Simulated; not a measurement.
**GeAs (sextet): one geometry, many settings**

What do other methods and options give for GeAs (sextet) at this geometry, and how long do they take?

Program: an electronic-structure code, Gaussian basis. Level of theory: the settings change from run to run. These are calculated values, not measurements.

15 further runs of the same task are left out: 4 that didn't finish, 11 set aside as unsound or not needed. Runs told in other sessions of the task aren't counted.

## (1) What is computed

The geometry is a PBE0/def2-TZVP stationary point (not a proven minimum) of the parent state, kept for this charge and spin. No spin-orbit coupling is included. The filled d shell of Ge, As may be among the frozen orbitals whatever the setting's name suggests.

2 atoms, charge 0, spin multiplicity 6.

Atoms are counted from 1 here; the program's logs count them from 0.

Bond lengths: Ge1–As2 2.531 Å.

## (2) MP2 on ROHF/def2-SVPD

Contents of in.yaml:

```yaml
crystal:
  periodic: [false, false, false]
  atoms:
    - {symbol: Ge, position_ang: [0.000000, 0.000000, 0.000000]}
    - {symbol: As, position_ang: [0.000000, 0.000000, 2.531100]}
basis:
  gaussian: {orbitals: def2-SVPD}
magnetization: {spin_polarized: false, initial_magnetization: 5}
correlation: {method: mp2, electrons: outside_noble_gas}
```

On the command line:

```bash
$ dft run in.yaml --threads 1 --pin off --events-out ev --progress --plain --max-ram 2393MiB
```

Log:

```text
Functional definition: HF
  name "HF"
  cite "Fock, Z. Phys. 61, 126 (1930) doi:10.1007/BF01340294"
  parent pbe
  exchange = exact_x
  correlation = 0
725 factors; integrals over basis functions are off by at most 6.6e-4 eV
mean field evaluation 1: about -117251.9156 eV, gradient 7.9e0 eV
mean field evaluation 2: about -117251.9306 eV, gradient 7.8e0 eV
mean field evaluation 4: about -117252.6372 eV, gradient 1.0e0 eV
mean field evaluation 8: about -117252.6455 eV, gradient 1.2e-1 eV
mean field -117252.64598738 eV, -4308.9552633382 hartree, gradient 4.5e-6 eV, S^2 8.750000; 0 other end points of the search recorded, 0 dependent functions left out
mean field evaluation 16: about -117252.2944 eV, gradient 5.9e0 eV
28 core orbitals not correlated: weight in the atoms' cores, before any rotation towards them, 1.000 or more for the frozen orbitals, at most 0.000 for the correlated occupied ones
reference -117252.64598738 eV, -4308.9552633382 hartree; 7, 2 occupied and 41, 46 virtual orbitals, 725 factors
second order -3.16415151 eV of doubles, -0.06425361 eV of singles
Total energy: -117255.87439250 eV, -4309.0739050379 hartree
```

It took 2.4 s on 1 thread of Arm Neoverse V1, shared host.

## (3) CCSD(T) on ROHF/cc-pVTZ

Contents of in.yaml:

```yaml
crystal:
  periodic: [false, false, false]
  atoms:
    - {symbol: Ge, position_ang: [0.000000, 0.000000, 0.000000]}
    - {symbol: As, position_ang: [0.000000, 0.000000, 2.531100]}
basis:
  gaussian: {orbitals: cc-pVTZ}
magnetization: {spin_polarized: false, initial_magnetization: 5}
correlation: {method: ccsd_t, electrons: outside_noble_gas}
scf: {omitted_lower_state_checks: [cluster_reference]}
```

The command is unchanged.

Log (excerpt; [...] marks lines left out):

```text
Functional definition: HF
  name "HF"
  cite "Fock, Z. Phys. 61, 126 (1930) doi:10.1007/BF01340294"
  parent pbe
[...]
577 factors; integrals over basis functions are off by at most 7.8e-4 eV
[...]
mean field -117269.58704737 eV, -4309.5778358097 hartree, gradient 2.5e-6 eV, S^2 8.750000; 0 other end points of the search recorded, 0 dependent functions left out
28 core orbitals not correlated: weight in the atoms' cores, before any rotation towards them, 1.000 or more for the frozen orbitals, at most 0.000 for the correlated occupied ones
reference -117269.58704737 eV, -4309.5778358097 hartree; 7, 2 occupied and 51, 56 virtual orbitals, 577 factors
second order -3.82593236 eV of doubles, -0.06686778 eV of singles
cycle   1  -4.40197384 eV  change   -5.1e-1 eV  update   5.7e-2
[...]
cycle  10  -4.55913887 eV  change   -2.5e-6 eV  update   8.8e-6
perturbative correction -0.19836486 eV, -0.0072897743 hartree
Total energy: -117274.34455110 eV, -4309.7526708470 hartree
Checks for a lower state left out: cluster_reference
```

It took 3.1 s on 1 thread of Arm Neoverse V1, shared host.

From the report: correlation -4.7575 eV; T1 0.016; largest double amplitude 0.07.

## (4) MP2 on ROHF/def2-SVPD

Contents of in.yaml:

```yaml
crystal:
  periodic: [false, false, false]
  atoms:
    - {symbol: Ge, position_ang: [0.000000, 0.000000, 0.000000]}
    - {symbol: As, position_ang: [0.000000, 0.000000, 2.531100]}
basis:
  gaussian: {orbitals: def2-SVPD}
magnetization: {spin_polarized: false, initial_magnetization: 5}
correlation: {method: mp2, electrons: outside_noble_gas}
scf: {lower_state_search: off}
output: {forces: true}
```

The command is unchanged.

Log (excerpt; [...] marks lines left out):

```text
Functional definition: HF
  name "HF"
  cite "Fock, Z. Phys. 61, 126 (1930) doi:10.1007/BF01340294"
  parent pbe
[...]
725 factors; integrals over basis functions are off by at most 6.6e-4 eV
[...]
mean field -117252.64598738 eV, -4308.9552633382 hartree, gradient 4.5e-6 eV, S^2 8.750000; 0 other end points of the search recorded, 0 dependent functions left out
28 core orbitals not correlated: weight in the atoms' cores, before any rotation towards them, 1.000 or more for the frozen orbitals, at most 0.000 for the correlated occupied ones
reference -117252.64598738 eV, -4308.9552633382 hartree; 7, 2 occupied and 41, 46 virtual orbitals, 725 factors
second order -3.16415151 eV of doubles, -0.06425361 eV of singles
[...]
Total energy: -117255.87439250 eV, -4309.0739050379 hartree
Atom 0 at     0.000000     0.000000     0.000000 Å, force    -0.000000    -0.000000    -1.330338 eV/Å
Atom 1 at     0.000000     0.000000     2.531100 Å, force     0.000000     0.000000     1.330338 eV/Å
Dipole moment:    -0.000000    -0.000000     0.334972 e Å
Checks for a lower state left out: starts, cluster_reference, orbital_swaps, neighbouring_geometries, increment
```

Run time: 3.5 s. Hardware: 1 thread of Arm Neoverse V1, shared host.

## (5) CASSCF(5,7)/6-31G

Contents of in.yaml:

```yaml
crystal:
  periodic: [false, false, false]
  atoms:
    - {symbol: Ge, position_ang: [0.000000, 0.000000, 0.000000]}
    - {symbol: As, position_ang: [0.000000, 0.000000, 2.531100]}
basis:
  gaussian: {orbitals: 6-31G}
magnetization: {spin_polarized: false, initial_magnetization: 5}
correlation: {active_space: {window: {electrons: 5, orbitals: 7}}}
scf: {lower_state_search: light}
```

Launched as before.

Log:

```text
Functional definition: HF
  name "HF"
  cite "Fock, Z. Phys. 61, 126 (1930) doi:10.1007/BF01340294"
  parent pbe
  exchange = exact_x
  correlation = 0
507 factors; integrals over basis functions are off by at most 5.4e-4 eV
mean field evaluation 1: about -117248.2033 eV, gradient 7.8e0 eV
mean field evaluation 2: about -117248.2355 eV, gradient 7.8e0 eV
mean field evaluation 4: about -117249.0055 eV, gradient 1.0e0 eV
mean field evaluation 8: about -117249.0134 eV, gradient 7.7e-2 eV
mean field -117249.01355581 eV, -4308.8217739402 hartree, gradient 2.5e-6 eV, S^2 8.750000; 0 other end points of the search recorded, 0 dependent functions left out
reference -117249.01355581 eV, -4308.8217739402 hartree; 35, 30 occupied and 23, 28 virtual orbitals, 507 factors
state -117249.04094834 eV, -4308.8227805972 hartree
Total energy: -117249.04094834 eV, -4308.8227805972 hartree
```

It took 5 s on 1 thread of Arm Neoverse V1, shared host.

From the report: 21 determinants; active occupations 1.00, 1.00, 1.00, 1.00, 1.00, 0.00, 0.00.

## (6) BCCD on UHF/6-31G

Contents of in.yaml:

```yaml
crystal:
  periodic: [false, false, false]
  atoms:
    - {symbol: Ge, position_ang: [0.000000, 0.000000, 0.000000]}
    - {symbol: As, position_ang: [0.000000, 0.000000, 2.531100]}
basis:
  gaussian: {orbitals: 6-31G, fitting: {mean_field: def2-universal-jkfit}}
magnetization: {spin_polarized: true, initial_magnetization: 5}
correlation: {method: bccd, electrons: outside_noble_gas}
accuracy: high
output: {forces: true}
```

Same command.

Log (excerpt; [...] marks lines left out):

```text
Functional definition: HF
  name "HF"
  cite "Fock, Z. Phys. 61, 126 (1930) doi:10.1007/BF01340294"
  parent pbe
[...]
532 factors; integrals over basis functions are off by at most 4.8e-3 eV
[...]
mean field -117249.12199554 eV, -4308.8257590268 hartree, gradient 1.1e-8 eV, S^2 8.769510; 1 other end points of the search recorded, 0 dependent functions left out
determinant -117249.12199554 eV, -4308.8257590268 hartree, with singles and doubles -117250.54762139 eV, -4308.8781498103 hartree
determinant -117246.54238449 eV, -4308.7309600693 hartree, with singles and doubles -117248.05246260 eV, -4308.7864544162 hartree
28 core orbitals not correlated: weight in the atoms' cores, before any rotation towards them, 0.999 or more for the frozen orbitals, at most 0.000 for the correlated occupied ones
reference -117249.12199554 eV, -4308.8257590268 hartree; 7, 2 occupied and 23, 28 virtual orbitals, 532 factors
second order -1.05109981 eV of doubles, -0.00000000 eV of singles
cycle   1  -1.43595465 eV  change   -2.3e-1 eV  update   1.3e-2
[...]
cycle  18  -1.44071358 eV  change   1.2e-10 eV  update   1.1e-9
[...]
Total energy: -117250.56270912 eV, -4308.8787042745 hartree
Atom 0 at     0.000000     0.000000     0.000000 Å, force    -0.000000    -0.000000    -1.904827 eV/Å
Atom 1 at     0.000000     0.000000     2.531100 Å, force     0.000000     0.000000     1.904827 eV/Å
Dipole moment:    -0.000000    -0.000000     0.348393 e Å
```

Run time: 5.5 s. Hardware: 1 thread of Arm Neoverse V1, shared host.

From the report: ⟨S²⟩ of the determinant 8.770 (pure sextet: 8.75); correlation -1.4407 eV; largest double amplitude 0.10.

## (7) HF (UHF)/def2-SVPD

Contents of in.yaml:

```yaml
crystal:
  periodic: [false, false, false]
  atoms:
    - {symbol: Ge, position_ang: [0.000000, 0.000000, 0.000000]}
    - {symbol: As, position_ang: [0.000000, 0.000000, 2.531100]}
basis:
  gaussian: {orbitals: def2-SVPD, fitting: {mean_field: def2-universal-jkfit}}
magnetization: {spin_polarized: true, initial_magnetization: 5}
hamiltonian: {xc: hf}
output: {orbitals: {seedname: orbitals}}
```

Launched as before.

Log:

```text
Functional definition: HF
  name "HF"
  cite "Fock, Z. Phys. 61, 126 (1930) doi:10.1007/BF01340294"
  parent pbe
  exchange = exact_x
  correlation = 0
532 factors; integrals over basis functions are off by at most 1.7e-1 eV
mean field evaluation 1: about -117252.2908 eV, gradient 5.9e0 eV
mean field evaluation 2: about -117252.7021 eV, gradient 2.6e0 eV
mean field evaluation 4: about -117252.7783 eV, gradient 5.8e-1 eV
mean field evaluation 8: about -117252.7999 eV, gradient 2.6e-5 eV
mean field -117252.79991669 eV, -4308.9609201362 hartree, gradient 2.6e-5 eV, S^2 8.770198; 0 other end points of the search recorded, 0 dependent functions left out
reference -117252.79991669 eV, -4308.9609201362 hartree; 35, 30 occupied and 41, 46 virtual orbitals, 532 factors
Total energy: -117252.79991669 eV, -4308.9609201362 hartree
```

It took 1.5 s on 1 thread of Arm Neoverse V1, shared host.

From the report: ⟨S²⟩ of the determinant 8.770 (pure sextet: 8.75).

## (8) CCSD(T) on UHF/cc-pVTZ

Contents of in.yaml:

```yaml
crystal:
  periodic: [false, false, false]
  atoms:
    - {symbol: Ge, position_ang: [0.000000, 0.000000, 0.000000]}
    - {symbol: As, position_ang: [0.000000, 0.000000, 2.531100]}
basis:
  gaussian: {orbitals: cc-pVTZ}
magnetization: {spin_polarized: true, initial_magnetization: 5}
correlation: {method: ccsd_t, electrons: outside_noble_gas}
accuracy: high
```

Same command.

Log (excerpt; [...] marks lines left out):

```text
Functional definition: HF
  name "HF"
  cite "Fock, Z. Phys. 61, 126 (1930) doi:10.1007/BF01340294"
  parent pbe
[...]
1099 factors; integrals over basis functions are off by at most 4.5e-9 eV
[...]
mean field -117269.74795381 eV, -4309.5837490126 hartree, gradient 3.1e-8 eV, S^2 8.769845; 1 other end points of the search recorded, 0 dependent functions left out
determinant -117269.74795381 eV, -4309.5837490126 hartree, with singles and doubles -117274.19422522 eV, -4309.7471464729 hartree
determinant -117267.17674700 eV, -4309.4892589051 hartree, with singles and doubles -117271.71047650 eV, -4309.6558703910 hartree
28 core orbitals not correlated: weight in the atoms' cores, before any rotation towards them, 1.000 or more for the frozen orbitals, at most 0.000 for the correlated occupied ones
reference -117269.74795381 eV, -4309.5837490126 hartree; 7, 2 occupied and 51, 56 virtual orbitals, 1099 factors
second order -3.72078752 eV of doubles, -0.00000000 eV of singles
cycle   1  -4.42013773 eV  change   -3.0e-1 eV  update   1.7e-2
[...]
cycle  20  -4.43143925 eV  change  -2.9e-11 eV  update  4.7e-10
perturbative correction -0.19577879 eV, -0.0071947378 hartree
Total energy: -117274.37517185 eV, -4309.7537961390 hartree
```

It took 11 s on 1 thread of Arm Neoverse V1, shared host; peak memory 0.34 GiB.

From the report: ⟨S²⟩ of the determinant 8.770 (pure sextet: 8.75); correlation -4.6272 eV; T1 0.016; largest double amplitude 0.07.

## (9) MP2 on UHF/def2-SVP

Contents of in.yaml:

```yaml
crystal:
  periodic: [false, false, false]
  atoms:
    - {symbol: Ge, position_ang: [0.000000, 0.000000, 0.000000]}
    - {symbol: As, position_ang: [0.000000, 0.000000, 2.531100]}
basis:
  gaussian: {orbitals: def2-SVP}
magnetization: {spin_polarized: true, initial_magnetization: 5}
correlation: {method: mp2, electrons: valence}
output: {forces: true}
```

Launched as before.

Log (excerpt; [...] marks lines left out):

```text
Functional definition: HF
  name "HF"
  cite "Fock, Z. Phys. 61, 126 (1930) doi:10.1007/BF01340294"
  parent pbe
[...]
629 factors; integrals over basis functions are off by at most 7.9e-4 eV
[...]
mean field -117252.76662152 eV, -4308.9596965613 hartree, gradient 1.5e-6 eV, S^2 8.769477; 0 other end points of the search recorded, 0 dependent functions left out
18 core orbitals not correlated: weight in the atoms' cores, before any rotation towards them, 1.000 or more for the frozen orbitals, at most 0.000 for the correlated occupied ones
reference -117252.76662152 eV, -4308.9596965613 hartree; 17, 12 occupied and 29, 34 virtual orbitals, 629 factors
second order -9.86495878 eV of doubles, -0.00000000 eV of singles
[...]
Total energy: -117262.63158030 eV, -4309.3222271096 hartree
Atom 0 at     0.000000     0.000000     0.000000 Å, force    -0.000000     0.000000    -1.320186 eV/Å
Atom 1 at     0.000000     0.000000     2.531100 Å, force     0.000000    -0.000000     1.320186 eV/Å
Dipole moment:     0.000000     0.000000     0.384560 e Å
```

Run time: 2.9 s. Hardware: 1 thread of Arm Neoverse V1, shared host.

From the report: ⟨S²⟩ of the determinant 8.769 (pure sextet: 8.75).

## (10) HF (ROHF)/def2-SVP

Contents of in.yaml:

```yaml
crystal:
  periodic: [false, false, false]
  atoms:
    - {symbol: Ge, position_ang: [0.000000, 0.000000, 0.000000]}
    - {symbol: As, position_ang: [0.000000, 0.000000, 2.531100]}
basis:
  gaussian: {orbitals: def2-SVP}
magnetization: {spin_polarized: false, initial_magnetization: 5}
hamiltonian: {xc: hf}
output: {orbitals: {seedname: orbitals}}
```

The command is unchanged.

Log:

```text
Functional definition: HF
  name "HF"
  cite "Fock, Z. Phys. 61, 126 (1930) doi:10.1007/BF01340294"
  parent pbe
  exchange = exact_x
  correlation = 0
629 factors; integrals over basis functions are off by at most 7.9e-4 eV
mean field evaluation 1: about -117251.9967 eV, gradient 7.5e0 eV
mean field evaluation 2: about -117252.0064 eV, gradient 7.5e0 eV
mean field evaluation 4: about -117252.6076 eV, gradient 9.5e-1 eV
mean field evaluation 8: about -117252.6143 eV, gradient 2.9e-3 eV
mean field -117252.61430840 eV, -4308.9540991573 hartree, gradient 1.2e-5 eV, S^2 8.750000; 0 other end points of the search recorded, 0 dependent functions left out
reference -117252.61430840 eV, -4308.9540991573 hartree; 35, 30 occupied and 29, 34 virtual orbitals, 629 factors
Total energy: -117252.61430840 eV, -4308.9540991573 hartree
```

Wall time 1 s (1 thread of Arm Neoverse V1, shared host).

## (11) All runs side by side

```csv
level,correlated,functions,energy (eV),time
MP2 on ROHF/def2-SVPD,outside noble gas,76,-117255.8744,2.4 s
CCSD(T) on ROHF/cc-pVTZ,outside noble gas,86,-117274.3446,3.1 s
MP2 on ROHF/def2-SVPD,outside noble gas,76,-117255.8744,3.5 s
"CASSCF(5,7)/6-31G",,58,-117249.0409,5 s
BCCD on UHF/6-31G,outside noble gas,58,-117250.5627,5.5 s
HF (UHF)/def2-SVPD,,76,-117252.7999,1.5 s
CCSD(T) on UHF/cc-pVTZ,outside noble gas,86,-117274.3752,11 s
MP2 on UHF/def2-SVP,valence,64,-117262.6316,2.9 s
HF (ROHF)/def2-SVP,,64,-117252.6143,1 s
```

## (12) What came out

| quantity | value |
| --- | --- |
| runs | 9 |
| quickest | HF (ROHF)/def2-SVP, 1 s |
| slowest | CCSD(T) on UHF/cc-pVTZ, 11 s |

What this shows: Total energies in different bases, with other cores or another treatment of relativity can't be set against each other. «valence» and «outside noble gas» are the program's key words; the logs give how many orbitals each freezes, and for Ga to Kr the 3d shell needn't follow the word's plain sense. CCSD(T) on UHF/cc-pVTZ took 11 times as long as HF (ROHF)/def2-SVP; the jobs differ in more than the method.
